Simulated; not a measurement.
This script for the spin response to a magnetic field of ScCu, space group Pm-3m with the program through its Python package holds a mistake.

`run_zeeman.py`:
```python
"""Spin moment of ScCu in a magnetic field."""

import dft as az
import numpy as np
from tabulate import tabulate

cell = (
    az.Lattice.of((3.256, 0.0, 0.0), (0.0, 3.256, 0.0), (0.0, 0.0, 3.256))
    .atom("Sc", (0.5, 0.5, 0.5))
    .atom("Cu", (0.0, 0.0, 0.0))
)

calc = (
    cell.calculation()
    .occupations("fermi_dirac", width=0.1)
    .functional("pbesol")
    .kpoints(4, 4, 4, spacing=0.3)
    .basis(550)
    .spin("collinear")
)
# the field acts on the spins alone; such large fields lift the response over the noise
rows = []
for tesla in [0, 100, 200, 400]:
    data = (calc.magnetic_field(tesla) if tesla else calc).run(threads=1).report
    rows.append((tesla, data["magnetization_mub"], data["free_energy_ev"], data["components"].get("e_zeeman", 0.0)))
print(tabulate(rows, headers=["B (T)", "moment muB", "F eV", "Zeeman term eV"], floatfmt=".4f", tablefmt="plain"))
slope = np.polyfit([row[0] for row in rows], [row[1] for row in rows], 1)[0]
print(f"dM/dB = {1000 * slope:.4f} muB per 1000 T per cell")
```

Output of `python run_zeeman.py`:
```text
Traceback (most recent call last):
  File "run_zeeman.py", line 17, in <module>
    .kpoints(4, 4, 4, spacing=0.3)
     ~~~~~~~^^^^^^^^^^^^^^^^^^^^^^
  ...
dft.errors.InputError: .kpoints(mesh=…, spacing=…): a call gives one of these, and each replaces what the others stated  [kpoints.mp_grid]
```
(Library frames cut from the traceback.)

Why does it end like this?

The fault: mesh divisions and a spacing exclude each other. The change:

```diff
--- before
+++ after
@@ -16,3 +16,3 @@
     .functional("pbesol")
-    .kpoints(4, 4, 4, spacing=0.3)
+    .kpoints(8)
     .basis(550)
```

The mended script runs so:

`python run_zeeman.py` gives:
```text
RunWarning: this spin-polarised run has no starting moment large enough to seed its density, so its SCF can try parallel moments of its own, which can die out, and starts no order whose moments cancel. Behind that start scf.lower_state_search: light tries no other order and makes no probe for moments, and off searches nothing, so another order or size of moments can lie lower. To look for one, give starting moments (crystal.atoms[].spin, magnetization.per_species, [...]
  B (T)    moment muB        F eV    Zeeman term eV
      0        0.0000  -8700.6990            0.0000
    100        0.0119  -8700.6991           -0.0001
    200        0.0238  -8700.6992           -0.0003
    400        0.0472  -8700.6996           -0.0011
dM/dB = 0.1179 muB per 1000 T per cell
```
(Warnings from the package without file and line, shortened.)

Notes:
- Total energies depend on the potentials; only differences at equal settings carry meaning. A total without «per atom» is that of the cell as typed.
- For a metal this k-point mesh is coarse: on a finer one energies can move by several to tens of meV an atom and pressures by half a GPa or more, differences at one mesh by less.
- The starting cell is as deposited in a crystallographic database; the results hold for this polymorph, which needn't be the stable one.
- Orbital magnetism is left out. The response of a metal hangs strongly on mesh and smearing, and a straight-line fit holds only where the moment is linear in the field.
- Timing: 34 s on 1 thread of Arm Neoverse V1 (shared host), peak memory 0.43 GiB.

(Lines on the test bed's own set-up are left out of the output.)
